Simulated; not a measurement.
# CH₅FOSiTe: a few steps of dynamics

What does CH₅FOSiTe do in its first 20 fs with a Nosé-Hoover thermostat, with the temperature set to 1000 K?

Program: an electronic-structure code, Gaussian basis. Level of theory: r2SCAN/def2-SVP with D3(BJ) with three-body dispersion. These are calculated values, not measurements.

## 1. Structure used throughout

An earlier PBE0-D4 in a triple-zeta def2 set relaxation fixed the geometry. Te takes the def2 core potential; no spin-orbit term is included.

SMILES `OC[Te][SiH2]F`, 10 atoms, charge 0, spin multiplicity 1.

Atoms are counted from 1 here; the program's logs count them from 0.

Bond lengths: O1–C2 1.383 Å, O1–H6 0.962 Å, C2–Te3 2.198 Å, C2–H7 1.093 Å, C2–H8 1.088 Å, Te3–Si4 2.461 Å, Si4–F5 1.602 Å, Si4–H9 1.481 Å, Si4–H10 1.486 Å. Angles: C2–O1–H6 109.2°, O1–C2–Te3 113.7°, O1–C2–H7 113.9°, O1–C2–H8 107.9°, Te3–C2–H7 106.0°, Te3–C2–H8 105.3°, H7–C2–H8 109.7°, C2–Te3–Si4 93.7°, Te3–Si4–F5 113.3°, Te3–Si4–H9 109.5°, Te3–Si4–H10 108.4°, F5–Si4–H9 107.3°, F5–Si4–H10 106.3°, H9–Si4–H10 112.1°.

## 2. The run

The input, in.yaml:

```yaml
crystal:
  periodic: [false, false, false]
  atoms:
    - {symbol: O, position_ang: [-2.406233, 0.074300, 0.155556]}
    - {symbol: C, position_ang: [-1.245257, 0.490315, 0.781014]}
    - {symbol: Te, position_ang: [0.142099, 1.556565, -0.549644]}
    - {symbol: Si, position_ang: [1.725366, -0.323991, -0.669873]}
    - {symbol: F, position_ang: [2.810726, -0.313468, 0.508537]}
    - {symbol: H, position_ang: [-2.185876, -0.567544, -0.525775]}
    - {symbol: H, position_ang: [-0.667528, -0.322814, 1.228182]}
    - {symbol: H, position_ang: [-1.518016, 1.211804, 1.547690]}
    - {symbol: H, position_ang: [2.466030, -0.266405, -1.950743]}
    - {symbol: H, position_ang: [0.961689, -1.589762, -0.521942]}
basis:
  gaussian: {orbitals: def2-SVP}
hamiltonian: {xc: {name: r2SCAN}, dispersion: d3bjatm}
md: {timestep: 1 fs, n_steps: 20, ensemble: nvt_nose_hoover, temperature: 1000, initial_velocities: maxwell_boltzmann, seed: 975}
```

Launch:

```bash
$ dft run in.yaml --threads 4 --pin off --events-out ev --progress --plain --max-ram 10444MiB
```

Standard output:

```text
Functional definition: r2SCAN
  name "r2SCAN"
  cite "Furness, Kaplan, Ning, Perdew & Sun, J. Phys. Chem. Lett. 11, 8208 (2020) doi:10.1021/acs.jpclett.0c02405"
  cite "Furness, Kaplan, Ning, Perdew & Sun, J. Phys. Chem. Lett. 11, 9248 (2020) doi:10.1021/acs.jpclett.0c03077"
  parent r2scan
  parameter k0 = 0.174
  parameter k1 = 0.065
  parameter a1 = 4.9479
  exchange = r2scan_x(k0 = k0, k1 = k1, a1 = a1)
  correlation = r2scan_c
1255 factors; their error is unknown
mean field evaluation 1: about -21040.7965 eV, gradient 5.5e1 eV
mean field evaluation 2: about -21020.7631 eV, gradient 1.1e2 eV
mean field evaluation 4: about -21046.7850 eV, gradient 7.3e0 eV
mean field evaluation 8: about -21046.8945 eV, gradient 1.7e-1 eV
mean field evaluation 16: about -21046.8346 eV, gradient 1.4e-4 eV
mean field -21046.83461103 eV, -773.4569058983 hartree, gradient 3.9e-5 eV, S^2 0.000000; 0 other end points of the search recorded, 0 dependent functions left out
the calculation of the forces begins
reference -21046.83462055 eV, -773.4569062483 hartree; 33, 33 occupied and 78, 78 virtual orbitals, 1255 factors
md step     0: t =     0.00 fs  T =  1000.0 K  F+E_penalty+E_count = -21046.90356764 eV  E_kin = 1.034080 eV  conserved = -21045.86948765 eV  (28 SCF iters)
these checks for a lower state are left out or cut short: starts, cluster_reference, orbital_swaps, neighbouring_geometries, increment
1255 factors; their error is unknown
mean field -21046.77986105 eV, -773.4548938738 hartree, gradient 1.4e-5 eV, S^2 0.000000; 0 other end points of the search recorded, 0 dependent functions left out
the calculation of the forces begins
reference -21046.77987059 eV, -773.4548942245 hartree; 33, 33 occupied and 78, 78 virtual orbitals, 1255 factors
md step     1: t =     1.00 fs  T =   951.8 K  F+E_penalty+E_count = -21046.84879871 eV  E_kin = 0.984220 eV  conserved = -21045.86457941 eV  (30 SCF iters, 3 dispersion substeps)
these checks for a lower state are left out or cut short: starts, cluster_reference, orbital_swaps, neighbouring_geometries, increment
1255 factors; their error is unknown
mean field evaluation 32: about -21046.6503 eV, gradient 1.3e-5 eV
mean field -21046.65025209 eV, -773.4501308323 hartree, gradient 1.3e-5 eV, S^2 0.000000; 0 other end points of the search recorded, 0 dependent functions left out
the calculation of the forces begins
reference -21046.65026163 eV, -773.4501311831 hartree; 33, 33 occupied and 78, 78 virtual orbitals, 1255 factors
md step     2: t =     2.00 fs  T =   834.4 K  F+E_penalty+E_count = -21046.71917405 eV  E_kin = 0.862860 eV  conserved = -21045.85632648 eV  (30 SCF iters, 3 dispersion substeps)
these checks for a lower state are left out or cut short: starts, cluster_reference, orbital_swaps, neighbouring_geometries, increment
1255 factors; their error is unknown
mean field -21046.56805923 eV, -773.4471103006 hartree, gradient 1.3e-5 eV, S^2 0.000000; 0 other end points of the search recorded, 0 dependent functions left out
the calculation of the forces begins
reference -21046.56806876 eV, -773.4471106508 hartree; 33, 33 occupied and 78, 78 virtual orbitals, 1255 factors
md step     3: t =     3.00 fs  T =   757.1 K  F+E_penalty+E_count = -21046.63695827 eV  E_kin = 0.782901 eV  conserved = -21045.85410647 eV  (30 SCF iters, 3 dispersion substeps)
these checks for a lower state are left out or cut short: starts, cluster_reference, orbital_swaps, neighbouring_geometries, increment
1255 factors; their error is unknown
mean field -21046.56864669 eV, -773.4471318894 hartree, gradient 1.3e-5 eV, S^2 0.000000; 0 other end points of the search recorded, 0 dependent functions left out
the calculation of the forces begins
reference -21046.56865620 eV, -773.4471322386 hartree; 33, 33 occupied and 78, 78 virtual orbitals, 1255 factors
md step     4: t =     4.00 fs  T =   753.3 K  F+E_penalty+E_count = -21046.63750804 eV  E_kin = 0.778924 eV  conserved = -21045.85870445 eV  (30 SCF iters, 3 dispersion substeps)
these checks for a lower state are left out or cut short: starts, cluster_reference, orbital_swaps, neighbouring_geometries, increment
1255 factors; their error is unknown
mean field -21046.58166089 eV, -773.4476101524 hartree, gradient 1.4e-5 eV, S^2 0.000000; 0 other end points of the search recorded, 0 dependent functions left out
the calculation of the forces begins
reference -21046.58167036 eV, -773.4476105002 hartree; 33, 33 occupied and 78, 78 virtual orbitals, 1255 factors
md step     5: t =     5.00 fs  T =   759.3 K  F+E_penalty+E_count = -21046.65047734 eV  E_kin = 0.785197 eV  conserved = -21045.86551070 eV  (30 SCF iters, 3 dispersion substeps)
these checks for a lower state are left out or cut short: starts, cluster_reference, orbital_swaps, neighbouring_geometries, increment
1255 factors; their error is unknown
mean field -21046.50932183 eV, -773.4449517409 hartree, gradient 1.4e-5 eV, S^2 0.000000; 0 other end points of the search recorded, 0 dependent functions left out
the calculation of the forces begins
reference -21046.50933125 eV, -773.4449520871 hartree; 33, 33 occupied and 78, 78 virtual orbitals, 1255 factors
md step     6: t =     6.00 fs  T =   690.5 K  F+E_penalty+E_count = -21046.57809571 eV  E_kin = 0.714022 eV  conserved = -21045.86444642 eV  (30 SCF iters, 3 dispersion substeps)
these checks for a lower state are left out or cut short: starts, cluster_reference, orbital_swaps, neighbouring_geometries, increment
1255 factors; their error is unknown
mean field evaluation 64: about -21046.3734 eV, gradient 4.0e-5 eV
mean field -21046.37341154 eV, -773.4399571300 hartree, gradient 1.5e-5 eV, S^2 0.000000; 0 other end points of the search recorded, 0 dependent functions left out
the calculation of the forces begins
reference -21046.37342093 eV, -773.4399574750 hartree; 33, 33 occupied and 78, 78 virtual orbitals, 1255 factors
md step     7: t =     7.00 fs  T =   568.6 K  F+E_penalty+E_count = -21046.44214790 eV  E_kin = 0.587980 eV  conserved = -21045.85470456 eV  (30 SCF iters, 3 dispersion substeps)
these checks for a lower state are left out or cut short: starts, cluster_reference, orbital_swaps, neighbouring_geometries, increment
1255 factors; their error is unknown
mean field -21046.30264508 eV, -773.4373565104 hartree, gradient 1.4e-5 eV, S^2 0.000000; 0 other end points of the search recorded, 0 dependent functions left out
the calculation of the forces begins
reference -21046.30265447 eV, -773.4373568554 hartree; 33, 33 occupied and 78, 78 virtual orbitals, 1255 factors
md step     8: t =     8.00 fs  T =   499.1 K  F+E_penalty+E_count = -21046.37134458 eV  E_kin = 0.516160 eV  conserved = -21045.85590779 eV  (30 SCF iters, 3 dispersion substeps)
these checks for a lower state are left out or cut short: starts, cluster_reference, orbital_swaps, neighbouring_geometries, increment
1255 factors; their error is unknown
mean field -21046.29031170 eV, -773.4369032669 hartree, gradient 1.3e-5 eV, S^2 0.000000; 0 other end points of the search recorded, 0 dependent functions left out
the calculation of the forces begins
reference -21046.29032111 eV, -773.4369036129 hartree; 33, 33 occupied and 78, 78 virtual orbitals, 1255 factors
md step     9: t =     9.00 fs  T =   482.0 K  F+E_penalty+E_count = -21046.35896279 eV  E_kin = 0.498442 eV  conserved = -21045.86146672 eV  (30 SCF iters, 3 dispersion substeps)
these checks for a lower state are left out or cut short: starts, cluster_reference, orbital_swaps, neighbouring_geometries, increment
1255 factors; their error is unknown
mean field -21046.25813962 eV, -773.4357209650 hartree, gradient 1.2e-5 eV, S^2 0.000000; 0 other end points of the search recorded, 0 dependent functions left out
the calculation of the forces begins
reference -21046.25814907 eV, -773.4357213123 hartree; 33, 33 occupied and 78, 78 virtual orbitals, 1255 factors
md step    10: t =    10.00 fs  T =   451.5 K  F+E_penalty+E_count = -21046.32672080 eV  E_kin = 0.466887 eV  conserved = -21045.86104067 eV  (30 SCF iters, 3 dispersion substeps)
these checks for a lower state are left out or cut short: starts, cluster_reference, orbital_swaps, neighbouring_geometries, increment
1255 factors; their error is unknown
mean field -21046.20633051 eV, -773.4338170152 hartree, gradient 1.1e-5 eV, S^2 0.000000; 0 other end points of the search recorded, 0 dependent functions left out
the calculation of the forces begins
reference -21046.20634000 eV, -773.4338173639 hartree; 33, 33 occupied and 78, 78 virtual orbitals, 1255 factors
md step    11: t =    11.00 fs  T =   405.0 K  F+E_penalty+E_count = -21046.27482189 eV  E_kin = 0.418767 eV  conserved = -21045.85755091 eV  (30 SCF iters, 3 dispersion substeps)
these checks for a lower state are left out or cut short: starts, cluster_reference, orbital_swaps, neighbouring_geometries, increment
1255 factors; their error is unknown
mean field evaluation 96: about -21046.2287 eV, gradient 1.9e0 eV
mean field -21046.18435305 eV, -773.4330093586 hartree, gradient 1.2e-5 eV, S^2 0.000000; 0 other end points of the search recorded, 0 dependent functions left out
the calculation of the forces begins
reference -21046.18436257 eV, -773.4330097083 hartree; 33, 33 occupied and 78, 78 virtual orbitals, 1255 factors
md step    12: t =    12.00 fs  T =   385.7 K  F+E_penalty+E_count = -21046.25274529 eV  E_kin = 0.398850 eV  conserved = -21045.85570708 eV  (30 SCF iters, 3 dispersion substeps)
these checks for a lower state are left out or cut short: starts, cluster_reference, orbital_swaps, neighbouring_geometries, increment
1255 factors; their error is unknown
mean field -21046.21583176 eV, -773.4341661796 hartree, gradient 1.3e-5 eV, S^2 0.000000; 0 other end points of the search recorded, 0 dependent functions left out
the calculation of the forces begins
reference -21046.21584128 eV, -773.4341665297 hartree; 33, 33 occupied and 78, 78 virtual orbitals, 1255 factors
md step    13: t =    13.00 fs  T =   413.1 K  F+E_penalty+E_count = -21046.28413035 eV  E_kin = 0.427136 eV  conserved = -21045.85917553 eV  (30 SCF iters, 3 dispersion substeps)
these checks for a lower state are left out or cut short: starts, cluster_reference, orbital_swaps, neighbouring_geometries, increment
1255 factors; their error is unknown
mean field -21046.24842152 eV, -773.4353638314 hartree, gradient 1.4e-5 eV, S^2 0.000000; 0 other end points of the search recorded, 0 dependent functions left out
the calculation of the forces begins
reference -21046.24843105 eV, -773.4353641814 hartree; 33, 33 occupied and 78, 78 virtual orbitals, 1255 factors
md step    14: t =    14.00 fs  T =   439.9 K  F+E_penalty+E_count = -21046.31664218 eV  E_kin = 0.454890 eV  conserved = -21045.86438146 eV  (30 SCF iters, 3 dispersion substeps)
these checks for a lower state are left out or cut short: starts, cluster_reference, orbital_swaps, neighbouring_geometries, increment
1255 factors; their error is unknown
mean field -21046.21549035 eV, -773.4341536333 hartree, gradient 1.5e-5 eV, S^2 0.000000; 0 other end points of the search recorded, 0 dependent functions left out
the calculation of the forces begins
reference -21046.21549987 eV, -773.4341539829 hartree; 33, 33 occupied and 78, 78 virtual orbitals, 1255 factors
md step    15: t =    15.00 fs  T =   412.1 K  F+E_penalty+E_count = -21046.28365007 eV  E_kin = 0.426115 eV  conserved = -21045.86066120 eV  (30 SCF iters, 3 dispersion substeps)
these checks for a lower state are left out or cut short: starts, cluster_reference, orbital_swaps, neighbouring_geometries, increment
1255 factors; their error is unknown
mean field evaluation 128: about -21046.1728 eV, gradient 4.1e-4 eV
mean field -21046.17279075 eV, -773.4325844517 hartree, gradient 1.5e-5 eV, S^2 0.000000; 0 other end points of the search recorded, 0 dependent functions left out
the calculation of the forces begins
reference -21046.17280026 eV, -773.4325848013 hartree; 33, 33 occupied and 78, 78 virtual orbitals, 1255 factors
md step    16: t =    16.00 fs  T =   376.8 K  F+E_penalty+E_count = -21046.24090450 eV  E_kin = 0.389618 eV  conserved = -21045.85492077 eV  (30 SCF iters, 3 dispersion substeps)
these checks for a lower state are left out or cut short: starts, cluster_reference, orbital_swaps, neighbouring_geometries, increment
1255 factors; their error is unknown
mean field -21046.19100681 eV, -773.4332538797 hartree, gradient 1.6e-5 eV, S^2 0.000000; 0 other end points of the search recorded, 0 dependent functions left out
the calculation of the forces begins
reference -21046.19101635 eV, -773.4332542304 hartree; 33, 33 occupied and 78, 78 virtual orbitals, 1255 factors
md step    17: t =    17.00 fs  T =   388.6 K  F+E_penalty+E_count = -21046.25908147 eV  E_kin = 0.401800 eV  conserved = -21045.86145977 eV  (30 SCF iters, 3 dispersion substeps)
these checks for a lower state are left out or cut short: starts, cluster_reference, orbital_swaps, neighbouring_geometries, increment
1255 factors; their error is unknown
mean field -21046.19203063 eV, -773.4332915043 hartree, gradient 1.7e-5 eV, S^2 0.000000; 0 other end points of the search recorded, 0 dependent functions left out
the calculation of the forces begins
reference -21046.19204022 eV, -773.4332918569 hartree; 33, 33 occupied and 78, 78 virtual orbitals, 1255 factors
1255 factors; their error is unknown
mean field evaluation 160: about -21046.1920 eV, gradient 2.4e-3 eV
mean field -21046.19203063 eV, -773.4332915043 hartree, gradient 1.7e-5 eV, S^2 0.000000; 1 other end points of the search recorded, 0 dependent functions left out
the calculation of the forces begins
reference -21046.19204022 eV, -773.4332918569 hartree; 33, 33 occupied and 78, 78 virtual orbitals, 1255 factors
md step    18: t =    18.00 fs  T =   389.2 K  F+E_penalty+E_count = -21046.26005854 eV  E_kin = 0.402477 eV  conserved = -21045.86236244 eV  (30 SCF iters, 3 dispersion substeps)
these checks for a lower state are left out or cut short: starts, cluster_reference, orbital_swaps, neighbouring_geometries, increment
1255 factors; their error is unknown
mean field -21046.15740915 eV, -773.4320191885 hartree, gradient 1.7e-5 eV, S^2 0.000000; 0 other end points of the search recorded, 0 dependent functions left out
the calculation of the forces begins
reference -21046.15741881 eV, -773.4320195435 hartree; 33, 33 occupied and 78, 78 virtual orbitals, 1255 factors
md step    19: t =    19.00 fs  T =   361.4 K  F+E_penalty+E_count = -21046.22537324 eV  E_kin = 0.373729 eV  conserved = -21045.85705562 eV  (30 SCF iters, 3 dispersion substeps)
these checks for a lower state are left out or cut short: starts, cluster_reference, orbital_swaps, neighbouring_geometries, increment
1255 factors; their error is unknown
mean field -21046.15756751 eV, -773.4320250079 hartree, gradient 1.6e-5 eV, S^2 0.000000; 0 other end points of the search recorded, 0 dependent functions left out
the calculation of the forces begins
reference -21046.15757724 eV, -773.4320253654 hartree; 33, 33 occupied and 78, 78 virtual orbitals, 1255 factors
1255 factors; their error is unknown
mean field evaluation 192: about -21046.1575 eV, gradient 1.4e-1 eV
mean field -21046.15756751 eV, -773.4320250079 hartree, gradient 1.6e-5 eV, S^2 0.000000; 1 other end points of the search recorded, 0 dependent functions left out
the calculation of the forces begins
reference -21046.15757724 eV, -773.4320253654 hartree; 33, 33 occupied and 78, 78 virtual orbitals, 1255 factors
md step    20: t =    20.00 fs  T =   362.9 K  F+E_penalty+E_count = -21046.22545137 eV  E_kin = 0.375219 eV  conserved = -21045.85630077 eV  (30 SCF iters, 3 dispersion substeps)
Total energy: -21046.22546110 eV, -773.4345200513 hartree
Atom 0 at    -2.373583     0.099605     0.149572 Å, force    -0.674743    -0.488805    -2.491390 eV/Å
Atom 1 at    -1.304777     0.561088     0.871747 Å, force     0.919341    -1.204499    -0.710058 eV/Å
Atom 2 at     0.131871     1.538602    -0.538262 Å, force     0.515265     0.347675    -0.100719 eV/Å
Atom 3 at     1.829105    -0.352635    -0.801247 Å, force    -1.422725    -0.265041     2.307382 eV/Å
Atom 4 at     2.752038    -0.252075     0.579331 Å, force    -0.143831    -0.182531    -1.116258 eV/Å
Atom 5 at    -2.223321     0.143546    -0.859676 Å, force    -0.099189    -0.131959     2.440981 eV/Å
Atom 6 at    -0.814252    -0.220973     1.507693 Å, force     0.152868     0.090380    -0.616119 eV/Å
Atom 7 at    -1.654482     1.292312     1.562050 Å, force    -0.100153     1.468069     0.769885 eV/Å
Atom 8 at     2.645087    -0.628571    -1.993345 Å, force     0.161951     0.337172    -0.241182 eV/Å
Atom 9 at     0.804748    -1.451148    -0.540195 Å, force     0.691216     0.029538    -0.242523 eV/Å
Dipole moment:     0.038833    -0.075303    -0.353766 e Å
```

Run time: 41 s. Hardware: 4 threads of Arm Neoverse V2, shared host.

## 3. The trajectory

Step by step, with energies from the first frame:

| time (fs) | T (K) | potential (meV) | conserved (meV) | Si4–H9 (Å) |
| --- | --- | --- | --- | --- |
| 0.0 | 1000 | 0.0 | 0.00 | 1.481 |
| 1.0 | 952 | 54.8 | 4.91 | 1.454 |
| 2.0 | 834 | 184.4 | 13.16 | 1.438 |
| 3.0 | 757 | 266.6 | 15.38 | 1.436 |
| 4.0 | 753 | 266.1 | 10.78 | 1.448 |
| 5.0 | 759 | 253.1 | 3.98 | 1.471 |
| 6.0 | 690 | 325.5 | 5.04 | 1.501 |
| 7.0 | 569 | 461.4 | 14.78 | 1.530 |
| 8.0 | 499 | 532.2 | 13.58 | 1.554 |
| 9.0 | 482 | 544.6 | 8.02 | 1.569 |
| 10.0 | 452 | 576.8 | 8.45 | 1.572 |
| 11.0 | 405 | 628.7 | 11.94 | 1.565 |
| 12.0 | 386 | 650.8 | 13.78 | 1.546 |
| 13.0 | 413 | 619.4 | 10.31 | 1.518 |
| 14.0 | 440 | 586.9 | 5.11 | 1.486 |
| 15.0 | 412 | 619.9 | 8.83 | 1.454 |
| 16.0 | 377 | 662.7 | 14.57 | 1.430 |
| 17.0 | 389 | 644.5 | 8.03 | 1.418 |
| 18.0 | 389 | 643.5 | 7.13 | 1.422 |
| 19.0 | 361 | 678.2 | 12.43 | 1.441 |
| 20.0 | 363 | 678.1 | 13.19 | 1.471 |

Positions (Å) and forces (eV/Å) at 20.0 fs:

```xyz
10

O    -2.374    0.100    0.150   -0.675   -0.489   -2.491
C    -1.305    0.561    0.872    0.919   -1.204   -0.710
Te    0.132    1.539   -0.538    0.515    0.348   -0.101
Si    1.829   -0.353   -0.801   -1.423   -0.265    2.307
F     2.752   -0.252    0.579   -0.144   -0.183   -1.116
H    -2.223    0.144   -0.860   -0.099   -0.132    2.441
H    -0.814   -0.221    1.508    0.153    0.090   -0.616
H    -1.654    1.292    1.562   -0.100    1.468    0.770
H     2.645   -0.629   -1.993    0.162    0.337   -0.241
H     0.805   -1.451   -0.540    0.691    0.030   -0.243
```

## 4. Results

```
                              quantity                          value
                                length             20 steps of 1.0 fs
     temperature, first and last frame                    1000, 363 K
              temperature, second half  mean 399 K, from 361 to 452 K
                swing of the potential                        678 meV
largest change of the conserved energy                      15.38 meV
                       range of Si4–H9               1.418 to 1.572 Å
```

What this shows: The conserved energy moves by 15.38 meV, 2.3 % of the potential's swing, so the step is short enough for this stretch. Si4–H9 swings most, by 0.15 Å; no bond breaks. A run of 20 fs gives no averages.
